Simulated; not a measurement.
# Pd: from a guess to a relaxed structure

Aim: relax a trial structure of Pd and see where it ends.

Method: DFT PBE, scalar-relativistic, plane waves, PAW.

**What was measured.**

“Dislocation healing during hydrogen absorption and desorption in palladium”, 2022, arxiv:2204.14071 quotes, for a bulk crystal of Pd at 293.15 K: lattice constant a 3.8902 ± 0.0006 Å.

The results are compared with them further down.

### 1 The system as given

It takes space group Fm-3m (No. 225, cubic). The conventional cell has a = 5.795 Å, b = 5.795 Å, c = 5.795 Å, α = 90.00°, β = 90.00°, γ = 90.00°. Pd (site symmetry m-3m) has 8 Pd at 2.51 Å as nearest neighbours. Pd (site symmetry -43m) has 4 Pd at 2.51 Å as nearest neighbours.

As a file:

```cif
data_structure
_symmetry_space_group_name_H-M 'Fm-3m'
_symmetry_Int_Tables_number 225
_cell_length_a 5.7953
_cell_length_b 5.7953
_cell_length_c 5.7953
_cell_angle_alpha 90.000
_cell_angle_beta 90.000
_cell_angle_gamma 90.000
_cell_volume 194.64
loop_
_atom_site_label
_atom_site_type_symbol
_atom_site_symmetry_multiplicity
_atom_site_Wyckoff_symbol
_atom_site_fract_x
_atom_site_fract_y
_atom_site_fract_z
_atom_site_occupancy
Pd1 Pd 4 b 0.50000 0.00000 0.00000 1
Pd2 Pd 8 c 0.25000 0.75000 0.75000 1
```

A structure generator made this guess: random cell by space group and Wyckoff sites (Fm-3m, No. 225). Lengths come from tabulated atomic sizes and are only a guess.

### 2 The guess as it stands, on a coarse mesh

Input file input.yaml:

```yaml
crystal:
  lattice:
    - [0.0, 2.89766549, 2.89766549]
    - [2.89766549, 0.0, 2.89766549]
    - [2.89766549, 2.89766549, 0.0]
  atoms:
    - { symbol: Pd, position: [0.5, 0.5, 0.5] }
    - { symbol: Pd, position: [0.25, 0.25, 0.25] }
    - { symbol: Pd, position: [0.75, 0.75, 0.75] }
basis:
  ecutwfc: 420
kpoints:
  mp_grid: { grid: [6, 6, 6] }
hamiltonian:
  xc: pbe
scf:
  occupations: { method: gaussian, width: 0.1 }
  lower_state_search: "off"
output:
  forces: true
  stress: true
  eigenvalues: true
```

Launch:

```bash
$ dft run input.yaml --threads 1 --pin off --max-ram 2560MiB --backend cpu --events-out ev --progress --plain --runs-dir out
```

The log of the run, shortened:

```text
[...]
SCF converged after 7 iterations
Free energy (F): -20916.780051 eV
[...]
E sigma→0 (E₀):  -20916.764796 eV
Entropy (-TS):   -0.030509 eV (-10.170 meV/atom)
Fermi energy:    17.599267 eV
[...]
--- Forces (eV/Å), atoms counted from 1 ---
  atom   1  Pd     0.00000000    -0.00000000    -0.00000000
  atom   2  Pd     0.00000000     0.00000000     0.00000000
  atom   3  Pd     0.00000000     0.00000000     0.00000000
[...]
--- Stress (GPa, compression-positive) ---
       21.238218       0.000000       0.000000
        0.000000      21.238218      -0.000000
       -0.000000       0.000000      21.238218
  P = ⅓ Tr σ = 21.2382 GPa (212.382 kbar)
--- Band table (eV; the first three rows and the last of 16) ---
[...]
```

It took 2.4 s on 1 thread of Arm Neoverse N1, shared host; peak memory 0.29 GiB.

From the probe: pressure 21.2 GPa, largest force 0.00 eV/Å, gap on this mesh none (metal). A guess like this is first relaxed loosely on the coarse mesh.

### 3 Coarse relaxation

input.yaml: that of step 2 with these lines changed.

```diff
@@ -22 +22,6 @@
   eigenvalues: true
+relax:
+  adjacent_minimum: "off"
+  f_tol: 0.04
+  max_steps: 70
+  cell: { stress_tol: 0.4 }
```

Launch:

```bash
$ dft run input.yaml --threads 1 --pin off --max-ram 2560MiB --backend cpu --events-out ev --progress --plain --runs-dir out
```

The log of the run:

```text
Warning: RAYON_NUM_THREADS=1 ignored (pool sized by the plan → 1); use --threads N
Engine: dft, aarch64-unknown-linux-gnu
Pseudopotentials: kind: paw
Pseudopotential: Pd, paw, valence charge 18, recommended cutoff 420 eV (normal), Pd.paw
Functional definition: PBE
  parameter kappa = 0.804
  parameter beta = 0.06672455060314922
  exchange = pbe_x(kappa = kappa, mu = beta*pi^2/3)
  correlation = pbe_c(beta = beta)
Crystal: 3 atoms, lattice volume = 48.660 Å³
Basis set: ecut = 420 eV, 941 PW (Γ), exchange–correlation on 60×60×60 points (8 copies of the dense FFT grid, shifted against one another)
Bands: 33, of which v1, the nominal top of the filled ones, is band 27 counted from 1 (26 counted from 0)
Symmetry: 48 space group operations
Space group: Fm-3m (ITA 225), of the structure as read, at distance tolerance 3.7e-5 Å
k-points: 16 of 216
Non-local potential: Pd, projectors of the file, l = 0: 2, l = 1: 2, l = 2: 2, l = 3: 1
PAW form: soft (Blöchl's): semilocal exchange-correlation on the pseudo side does not see the compensation charge
PAW one-centre angular grid: Pd, 590 points (default); XC on 64 Gauss nodes
Initial density: superposition of atomic densities (neutral atoms: chi_scale 0, normalization atom), corrected by the library's trained network
Initial wavefunctions: pseudopotential atomic-orbital guess
Functional: x = pbe(κ = 0.804, μ = 0.2195149727645171), c = pbe(β = 0.06672455060314922)
SCF iter   1: F=—  HF=-20916.778048 eV  |F-HF|=—  |Δ(HF+E_count)|=         —  Δρ=2.13e-3  dr2=1.25e-3  ethr=1.77e-3  ⟨swp⟩=5.3  Hψ=2059  notcnv=0  defer=8
preconditioner: auto → LDOS  [metal: Δε(μ)=0.053 eV  Ē_g=8.870 eV  σ=0.100 eV  W_gap=0.29  n_scr=14 (ndim 8)  ℏωp=29.2 eV  f_vac=0.037  D(μ)=6.11/eV (n_scr^D=88)  β→1.0]
SCF iter   2: F=—  HF=-20916.780160 eV  |F-HF|=—  |Δ(HF+E_count)|=   2.11e-3  Δρ=1.08e-3  dr2=4.46e-4  ethr=2.31e-6  ⟨swp⟩=2.2  Hψ=1034  notcnv=0  defer=11
SCF iter   3: F=—  HF=-20916.780067 eV  |F-HF|=—  |Δ(HF+E_count)|=   9.27e-5  Δρ=5.53e-4  dr2=1.34e-4  ethr=8.25e-7  ⟨swp⟩=2.0  Hψ=857  notcnv=0  defer=11
SCF iter   4: F=—  HF=-20916.780051 eV  |F-HF|=—  |Δ(HF+E_count)|=   1.58e-5  Δρ=2.63e-4  dr2=3.56e-5  ethr=2.48e-7  ⟨swp⟩=2.7  Hψ=764  notcnv=0  defer=11
SCF iter   5: F=—  HF=-20916.780052 eV  |F-HF|=—  |Δ(HF+E_count)|=   5.51e-7  Δρ=1.10e-4  dr2=8.36e-6  ethr=6.58e-8  ⟨swp⟩=2.5  Hψ=741  notcnv=0  defer=11
SCF iter   6: F=—  HF=-20916.780051 eV  |F-HF|=—  |Δ(HF+E_count)|=   1.07e-6  Δρ=3.00e-5  dr2=5.33e-7  ethr=1.55e-8  ⟨swp⟩=1.1  Hψ=510  notcnv=0  defer=11
SCF iter   7: F=-20916.780051 eV  HF=-20916.780051 eV  |F-HF|=2.24e-9  |Δ(HF+E_count)|=   4.31e-8  Δρ=2.77e-6  dr2=2.12e-9  ethr=1.85e-10  ⟨swp⟩=7.1  Hψ=2132  notcnv=0
SCF 1 converged in 7 iterations: F = -20916.780051 eV  dr2 = 2.12e-9
relax step   1: F+E_penalty+E_count = -20916.78005053 eV  Δ(F+E_penalty+E_count) = +0.000e0 eV  max|allowed force component| = 1.234e-17 eV/Å  Δτ_max = 0.0000 Å  P = +21.238 GPa  Ω = 48.660 Å³  (7 SCF iters, dr2 threshold 1.00e-7 eV, accepted)
Crystal: 3 atoms, lattice volume = 56.129 Å³
Basis set: ecut = 420 eV, 1067 PW (Γ), exchange–correlation on 60×60×60 points (8 copies of the dense FFT grid, shifted against one another)
Initial density: handed on by an earlier stage of this run
Initial wavefunctions: those handed on with the density
iter 1 solved again at ethr=2.20e-4 eV; its pass at ethr=3.10e-3 eV (dr2=1.19e-1 eV) is discarded
SCF iter   1: F=—  HF=-20917.168544 eV  |F-HF|=—  |Δ(HF+E_count)|=         —  Δρ=1.36e-2  dr2=1.19e-1  ethr=2.20e-4  ⟨swp⟩=1.1  Hψ=2391  notcnv=0
preconditioner: auto → LDOS  [metal: Δε(μ)=0.038 eV  Ē_g=7.886 eV  σ=0.100 eV  W_gap=0.21  n_scr=14 (ndim 8)  ℏωp=27.1 eV  f_vac=0.046  D(μ)=8.54/eV (n_scr^D=136)  β→1.0]
SCF iter   2: F=—  HF=-20917.147432 eV  |F-HF|=—  |Δ(HF+E_count)|=   2.11e-2  Δρ=7.40e-3  dr2=2.34e-2  ethr=2.20e-4  ⟨swp⟩=2.1  Hψ=857  notcnv=0
SCF iter   3: F=—  HF=-20917.147774 eV  |F-HF|=—  |Δ(HF+E_count)|=   3.42e-4  Δρ=4.16e-3  dr2=1.01e-2  ethr=4.34e-5  ⟨swp⟩=2.1  Hψ=983  notcnv=0  defer=4
SCF iter   4: F=—  HF=-20917.145856 eV  |F-HF|=—  |Δ(HF+E_count)|=   1.92e-3  Δρ=1.66e-3  dr2=1.99e-3  ethr=1.87e-5  ⟨swp⟩=1.9  Hψ=751  notcnv=0  defer=4
SCF iter   5: F=—  HF=-20917.145528 eV  |F-HF|=—  |Δ(HF+E_count)|=   3.28e-4  Δρ=7.76e-4  dr2=4.79e-4  ethr=3.69e-6  ⟨swp⟩=2.1  Hψ=765  notcnv=0  defer=4
SCF iter   6: F=—  HF=-20917.145474 eV  |F-HF|=—  |Δ(HF+E_count)|=   5.41e-5  Δρ=2.38e-4  dr2=5.52e-5  ethr=8.86e-7  ⟨swp⟩=1.2  Hψ=524  notcnv=0  defer=4
SCF iter   7: F=—  HF=-20917.145475 eV  |F-HF|=—  |Δ(HF+E_count)|=   1.36e-6  Δρ=5.72e-5  dr2=2.43e-6  ethr=1.02e-7  ⟨swp⟩=1.0  Hψ=529  notcnv=0  defer=4
SCF iter   8: F=-20917.145475 eV  HF=-20917.145475 eV  |F-HF|=4.41e-9  |Δ(HF+E_count)|=   1.64e-7  Δρ=3.90e-6  dr2=7.33e-9  ethr=5.56e-10  ⟨swp⟩=4.2  Hψ=1965  notcnv=0
SCF 2 converged in 8 iterations: F = -20917.145475 eV  dr2 = 7.33e-9
relax step   2: F+E_penalty+E_count = -20917.14547526 eV  Δ(F+E_penalty+E_count) = -3.654e-1 eV  max|allowed force component| = 1.372e-16 eV/Å  Δτ_max = 0.0000 Å  P = -2.072 GPa  Ω = 56.129 Å³  energy of the carried Pulay correction = -3.593e-3 eV  (8 SCF iters, dr2 threshold 3.00e-7 eV, accepted)
Crystal: 3 atoms, lattice volume = 55.374 Å³
iter 1 solved again at ethr=3.13e-6 eV; its pass at ethr=3.10e-3 eV (dr2=1.69e-3 eV) is discarded
SCF iter   1: F=—  HF=-20917.152332 eV  |F-HF|=—  |Δ(HF+E_count)|=         —  Δρ=1.54e-3  dr2=1.53e-3  ethr=3.13e-6  ⟨swp⟩=1.5  Hψ=2242  notcnv=0
preconditioner: auto → LDOS  [metal: Δε(μ)=0.034 eV  Ē_g=7.948 eV  σ=0.100 eV  W_gap=0.19  n_scr=14 (ndim 8)  ℏωp=27.3 eV  f_vac=0.054  D(μ)=8.14/eV (n_scr^D=136)  β→1.0]
SCF iter   2: F=—  HF=-20917.152076 eV  |F-HF|=—  |Δ(HF+E_count)|=   2.55e-4  Δρ=1.10e-3  dr2=5.22e-4  ethr=2.84e-6  ⟨swp⟩=2.0  Hψ=771  notcnv=0
SCF iter   3: F=—  HF=-20917.152014 eV  |F-HF|=—  |Δ(HF+E_count)|=   6.23e-5  Δρ=4.02e-4  dr2=1.01e-4  ethr=9.67e-7  ⟨swp⟩=3.0  Hψ=1012  notcnv=0
SCF iter   4: F=—  HF=-20917.151996 eV  |F-HF|=—  |Δ(HF+E_count)|=   1.76e-5  Δρ=1.21e-4  dr2=1.22e-5  ethr=1.87e-7  ⟨swp⟩=2.6  Hψ=757  notcnv=0
SCF iter   5: F=—  HF=-20917.151995 eV  |F-HF|=—  |Δ(HF+E_count)|=   1.32e-6  Δρ=6.26e-5  dr2=3.28e-6  ethr=2.26e-8  ⟨swp⟩=1.9  Hψ=732  notcnv=0
SCF iter   6: F=—  HF=-20917.151995 eV  |F-HF|=—  |Δ(HF+E_count)|=   3.46e-7  Δρ=1.82e-5  dr2=3.06e-7  ethr=6.07e-9  ⟨swp⟩=1.1  Hψ=529  notcnv=0
SCF iter   7: F=-20917.151995 eV  HF=-20917.151995 eV  |F-HF|=8.40e-9  |Δ(HF+E_count)|=   2.53e-8  Δρ=4.41e-6  dr2=1.26e-8  ethr=5.56e-10  ⟨swp⟩=3.4  Hψ=1488  notcnv=0
SCF 3 converged in 7 iterations: F = -20917.151995 eV  dr2 = 1.26e-8
relax step   3: F+E_penalty+E_count = -20917.15199463 eV  Δ(F+E_penalty+E_count) = -6.519e-3 eV  max|allowed force component| = 1.742e-16 eV/Å  Δτ_max = 0.0000 Å  P = -0.529 GPa  Ω = 55.374 Å³  energy of the carried Pulay correction = -3.253e-3 eV  (7 SCF iters, dr2 threshold 3.00e-7 eV, accepted)
Crystal: 3 atoms, lattice volume = 55.120 Å³
iter 1 solved again at ethr=1.94e-7 eV; its pass at ethr=3.10e-3 eV (dr2=1.05e-4 eV) is discarded
SCF iter   1: F=—  HF=-20917.152553 eV  |F-HF|=—  |Δ(HF+E_count)|=         —  Δρ=5.09e-4  dr2=1.66e-4  ethr=1.94e-7  ⟨swp⟩=2.0  Hψ=2223  notcnv=0
preconditioner: auto → LDOS  [metal: Δε(μ)=0.034 eV  Ē_g=7.985 eV  σ=0.100 eV  W_gap=0.19  n_scr=14 (ndim 8)  ℏωp=27.4 eV  f_vac=0.053  D(μ)=8.09/eV (n_scr^D=136)  β→1.0]
SCF iter   2: F=—  HF=-20917.152525 eV  |F-HF|=—  |Δ(HF+E_count)|=   2.81e-5  Δρ=3.56e-4  dr2=5.43e-5  ethr=1.94e-7  ⟨swp⟩=2.1  Hψ=827  notcnv=0
SCF iter   3: F=—  HF=-20917.152518 eV  |F-HF|=—  |Δ(HF+E_count)|=   6.69e-6  Δρ=1.34e-4  dr2=1.10e-5  ethr=1.00e-7  ⟨swp⟩=2.5  Hψ=900  notcnv=0
SCF iter   4: F=—  HF=-20917.152516 eV  |F-HF|=—  |Δ(HF+E_count)|=   2.23e-6  Δρ=4.20e-5  dr2=1.44e-6  ethr=2.03e-8  ⟨swp⟩=2.8  Hψ=775  notcnv=0
SCF iter   5: F=—  HF=-20917.152516 eV  |F-HF|=—  |Δ(HF+E_count)|=   1.63e-7  Δρ=2.17e-5  dr2=3.91e-7  ethr=5.56e-10  ⟨swp⟩=4.2  Hψ=1726  notcnv=0
SCF iter   6: F=-20917.152515 eV  HF=-20917.152515 eV  |F-HF|=2.29e-8  |Δ(HF+E_count)|=   4.25e-8  Δρ=5.77e-6  dr2=2.97e-8  ethr=5.56e-10  ⟨swp⟩=4.7  Hψ=1758  notcnv=0
SCF 4 converged in 6 iterations: F = -20917.152515 eV  dr2 = 2.97e-8
relax step   4: F+E_penalty+E_count = -20917.15251545 eV  Δ(F+E_penalty+E_count) = -5.208e-4 eV  max|allowed force component| = 1.064e-16 eV/Å  Δτ_max = 0.0000 Å  P = +0.021 GPa  Ω = 55.120 Å³  energy of the carried Pulay correction = -3.138e-3 eV  (6 SCF iters, dr2 threshold 3.00e-7 eV, accepted)
Initial wavefunctions: pseudopotential atomic-orbital guess (no wavefunctions were taken with the density)
iter 1 solved again at ethr=2.44e-8 eV; its pass at ethr=3.10e-3 eV (dr2=1.32e-5 eV) is discarded
SCF iter   1: F=—  HF=-20917.153817 eV  |F-HF|=—  |Δ(HF+E_count)|=         —  Δρ=5.08e-4  dr2=4.62e-6  ethr=2.44e-8  ⟨swp⟩=3.2  Hψ=3348  notcnv=0
preconditioner: auto → LDOS  [metal: Δε(μ)=0.035 eV  Ē_g=7.988 eV  σ=0.100 eV  W_gap=0.19  n_scr=14 (ndim 8)  ℏωp=27.4 eV  f_vac=0.053  D(μ)=8.12/eV (n_scr^D=136)  β→1.0]
SCF iter   2: F=—  HF=-20917.154652 eV  |F-HF|=—  |Δ(HF+E_count)|=   8.35e-4  Δρ=1.69e-5  dr2=7.14e-8  ethr=8.56e-9  ⟨swp⟩=2.6  Hψ=923  notcnv=0
SCF iter   3: F=—  HF=-20917.154652 eV  |F-HF|=—  |Δ(HF+E_count)|=   1.81e-9  Δρ=9.41e-6  dr2=5.01e-8  ethr=3.56e-12  ⟨swp⟩=6.5  Hψ=2369  notcnv=0
SCF iter   4: F=—  HF=-20917.154652 eV  |F-HF|=—  |Δ(HF+E_count)|=   9.53e-9  Δρ=4.92e-6  dr2=1.25e-8  ethr=9.28e-11  ⟨swp⟩=3.0  Hψ=1001  notcnv=0
SCF iter   5: F=—  HF=-20917.154652 eV  |F-HF|=—  |Δ(HF+E_count)|=   1.60e-9  Δρ=2.50e-6  dr2=4.15e-9  ethr=2.32e-11  ⟨swp⟩=1.0  Hψ=528  notcnv=0
SCF iter   6: F=-20917.154652 eV  HF=-20917.154652 eV  |F-HF|=9.24e-10  |Δ(HF+E_count)|=  2.04e-10  Δρ=1.14e-6  dr2=1.03e-9  ethr=3.56e-12  ⟨swp⟩=3.8  Hψ=1528  notcnv=0
SCF 5 converged in 6 iterations: F = -20917.154652 eV  dr2 = 1.03e-9
relax step   5: F+E_penalty+E_count = -20917.15465193 eV  Δ(F+E_penalty+E_count) = -2.136e-3 eV  max|allowed force component| = 1.187e-16 eV/Å  Δτ_max = 0.0000 Å  P = +0.023 GPa  Ω = 55.120 Å³  stress off target by 2.34e-2 GPa  SCF on the basis re-selected at this cell (its energy is not comparable with the rows above)  (6 SCF iters)
basis re-selected at this cell: Δ(F+E_penalty+E_count) = -2.136e-3 eV, ΔP = +0.002 GPa vs the last step (what re-selecting the basis moved, of the pressure what is left beyond the Pulay correction that the steps carried, after the strain that the cell walked since its last selection, with what the two solves' SCF thresholds leave and, on support functions, any second-order correction that the steps lacked; it is no measure of the basis error at this ecutwfc). This SCF's stress stands 2.34e-2 GPa from its target on what of the cell is left free (relax.cell.stress_tol is 4.00e-1 GPa) and its largest allowed force component is 1.19e-16 eV/Å (relax.f_tol is 4.00e-2 eV/Å): within both
SCF converged after 6 iterations
Free energy (F): -20917.154652 eV
Harris-Foulkes:  -20917.154652 eV  (|F-HF|=9.24e-10)
Internal energy: -20917.114084 eV  (E = F + TS)
E sigma→0 (E₀):  -20917.134368 eV
Entropy (-TS):   -0.040568 eV (-13.523 meV/atom)
Fermi energy:    14.738321 eV
--- Per-component energies (eV) ---
  E_band       = -666.610941
  E_kinetic    = 1539.593121
  E_local      = -6687.667203  (includes V_loc(G=0)·N_el)
  E_nonlocal   = 652.340486
  E_hartree    = 2725.266227
  E_xc         = -503.853741
  E_vxc        = -631.803812  (∫ρ·V_xc dr)
  E_paw        = -11251.403699  (= ΣΔE_a)
  E_vpaw       = -989.605749  (= ΣTr[D̂ρ^β])
  E_aug_tail   = 0.000638  (compensation charges beyond the density's cutoff)
  E_ewald      = -7391.389913
  E_smearing   = -0.040568  (= −TS)
  E_closure    = -0.000000  (closes the sum)
  Σ components = -20917.154652   (vs F -20917.154652, Δ=0.00e0)
--- Forces (eV/Å), atoms counted from 1 ---
  atom   1  Pd     0.00000000    -0.00000000     0.00000000
  atom   2  Pd     0.00000000    -0.00000000    -0.00000000
  atom   3  Pd    -0.00000000    -0.00000000     0.00000000
  max |Σ_I F_I| component: 4.63e-17 eV/Å
--- Stress (GPa, compression-positive) ---
        0.023389       0.000000      -0.000000
        0.000000       0.023389       0.000000
       -0.000000       0.000000       0.023389
  P = ⅓ Tr σ = 0.0234 GPa (0.234 kbar)
--- Band table (eV; the first three rows and the last of 16) ---
  k-point 0: bands = ["-69.3708", "-68.9540", "-68.9456", "-35.1327", "-35.1327", "-35.1327", "-34.7189", "-34.7189", "-34.7189", "-34.6145", "-34.6145", "-34.6145", "9.0096", "10.5062", "10.5062", "11.5502", "11.5502", "11.5502", "11.7347", "11.7347", "11.7347", "14.1403", "14.1403", "14.4250", "14.4250", "14.4250", "14.5624", "14.5624", "24.0387", "24.0387", "24.0387", "24.8825", "25.6348"]
  k-point 1: bands = ["-69.3697", "-68.9542", "-68.9465", "-35.1372", "-35.1372", "-35.1329", "-34.7115", "-34.7115", "-34.7021", "-34.6318", "-34.6174", "-34.6174", "9.3904", "10.6598", "10.6598", "11.2102", "11.3657", "11.3657", "11.9910", "11.9910", "12.2072", "13.9904", "13.9904", "14.0035", "14.1730", "14.1730", "14.6881", "14.6881", "21.0212", "23.4730", "23.4730", "24.6749", "25.7615"]
  k-point 2: bands = ["-69.3674", "-68.9540", "-68.9491", "-35.1459", "-35.1459", "-35.1297", "-34.6959", "-34.6959", "-34.6724", "-34.6660", "-34.6243", "-34.6243", "10.3354", "11.0580", "11.0580", "11.1126", "11.1914", "11.1914", "12.3360", "12.3360", "12.5123", "13.3768", "13.3768", "13.4173", "14.1036", "14.1036", "14.6951", "14.6951", "17.7174", "22.8598", "22.8598", "24.4301", "25.2780"]
  k-point 15: bands = ["-69.3648", "-68.9541", "-68.9516", "-35.1721", "-35.1525", "-35.1137", "-34.7300", "-34.6479", "-34.6475", "-34.6474", "-34.6460", "-34.6442", "10.5344", "10.7640", "10.7916", "11.2179", "11.5642", "12.0904", "12.2097", "12.5400", "12.7081", "13.5206", "13.5538", "13.5583", "14.1820", "14.6214", "15.0964", "16.0673", "16.7282", "17.1491", "17.2977", "24.5759", "25.4064"]
--- Relaxed structure (4 steps of the walk, 4 accepted, 1 SCFs on fresh bases) ---
  F+E_penalty+E_count = -20917.15465193 eV   max|allowed force component| = 1.187e-16 eV/Å   (the final SCF, on the basis selected at the relaxed cell)
  cell:  # Å, volume = 55.1201 Å³
    - [-1.2738430082238982e-35, 3.0206011706179225, 3.0206011706179225]
    - [3.0206011706179225, 3.948913325494082e-34, 3.0206011706179225]
    - [3.0206011706179225, 3.0206011706179225, -9.681206862501621e-34]
  atoms:
    - { symbol: Pd, position: [0.49999999999999994, 0.49999999999999994, 0.49999999999999994] }
    - { symbol: Pd, position: [0.24999999999999997, 0.24999999999999997, 0.24999999999999997] }
    - { symbol: Pd, position: [0.75, 0.75, 0.75] }
```

Run time: 13 s. Hardware: 1 thread of Arm Neoverse N1, shared host; peak memory 0.3 GiB.

Step by step:

```
step  energy from step 1 (eV/cell)  largest force component (eV/Å)  pressure (GPa)  volume (Å³)
   1                        0.0000                          0.0000           21.24        48.66
   2                       -0.3654                          0.0000           -2.07        56.13
   3                       -0.3719                          0.0000           -0.53        55.37
   4                       -0.3725                          0.0000            0.02        55.12
   5                       -0.3746                          0.0000            0.02        55.12
```

Step 1 is the start. Step 5 repeats the geometry before it on a plane-wave basis chosen anew for that cell, so its energy need not be comparable with the rows above.

Lengths and angles in the start's conventional setting:

|  | before | after | change |
| --- | --- | --- | --- |
| a (Å) | 5.795 | 6.041 | +4.2 % |
| b (Å) | 5.795 | 6.041 | +4.2 % |
| c (Å) | 5.795 | 6.041 | +4.2 % |
| volume (Å³/atom) | 16.22 | 18.37 | +13.3 % |
| shortest distance (Å) | 2.509 | 2.616 | +4.2 % |
| space group (0.01 Å) | Fm-3m | Fm-3m | same |

Forces and stress were held to the start's 48 operations: a distortion of lower symmetry was not tested.

### 4 Spin check on a coarse mesh

Input file input.yaml:

```yaml
crystal:
  lattice:
    - [0.0, 3.0206011706, 3.0206011706]
    - [3.0206011706, 0.0, 3.0206011706]
    - [3.0206011706, 3.0206011706, 0.0]
  atoms:
    - { symbol: Pd, position: [0.5, 0.5, 0.5], spin: 1.0 }
    - { symbol: Pd, position: [0.25, 0.25, 0.25], spin: 1.0 }
    - { symbol: Pd, position: [0.75, 0.75, 0.75], spin: 1.0 }
basis:
  ecutwfc: 420
kpoints:
  mp_grid: { grid: [6, 6, 6] }
hamiltonian:
  xc: pbe
scf:
  occupations: { method: gaussian, width: 0.1 }
  lower_state_search: "off"
output:
  forces: true
  stress: true
  eigenvalues: true
  populations: true
magnetization:
  spin_polarized: true
```

Launch:

```bash
$ dft run input.yaml --threads 1 --pin off --max-ram 2560MiB --backend cpu --events-out ev --progress --plain --runs-dir out
```

The log of the run, shortened:

```text
[...]
SCF converged after 14 iterations
Magnetization: 1.0840 μB (27.5420 up, 26.4580 down)
Absolute magnetization: 1.1308 μB (∫|ρ↑−ρ↓|, with the PAW one-centre terms)
Spin contamination: 0.0026 ħ² per cell (⟨S²⟩ above its minimum at these occupations)
Per-site moments (μB) at R_I (Å): [(0.3737706375236608, 1.079065906231753), (0.3525517759685486, 1.079065906231753), (0.35255177596854864, 1.079065906231753)]
Free energy (F): -20917.160404 eV
[...]
E sigma→0 (E₀):  -20917.145173 eV
Entropy (-TS):   -0.030461 eV (-10.154 meV/atom)
Fermi energy:    14.775949 eV
[...]
--- Forces (eV/Å), atoms counted from 1 ---
  atom   1  Pd     0.00000000    -0.00000000     0.00000000
  atom   2  Pd     0.00000000    -0.00000000     0.00000000
  atom   3  Pd    -0.00000000     0.00000000    -0.00000000
[...]
--- Stress (GPa, compression-positive) ---
        0.402664      -0.000000      -0.000000
       -0.000000       0.402664       0.000000
       -0.000000      -0.000000       0.402664
  P = ⅓ Tr σ = 0.4027 GPa (4.027 kbar)
--- Band table (eV; the first three rows and the last of 32) ---
[...]
--- Löwdin populations: 3 sites ---
  site symbol       q [e]    m [muB]
     0     Pd     17.3107     0.3863
     1     Pd     17.3527     0.3567
     2     Pd     17.3527     0.3567
  spilling = 0.036739 (of n_electrons = 54.000000)
```

Run time: 8.9 s. Hardware: 1 thread of Arm Neoverse N1, shared host; peak memory 0.31 GiB.

Per atom:

```
atom  moment in the atom's sphere (μB)  Löwdin electrons
 Pd1                              0.37             17.31
 Pd2                              0.35             17.35
 Pd3                              0.35             17.35
```

The Löwdin counts miss 1.98 of the 54 electrons, which the atomic orbitals do not span, so they are no charges.

The same cell is solved with trial moments on Pd. The largest site moment that stays is 0.37 μB and the cell's total 1.08 μB. The workflow keeps spin only above 0.25 μB on a site, so spin is kept from here on.

(Continued in part 2 of 2.)
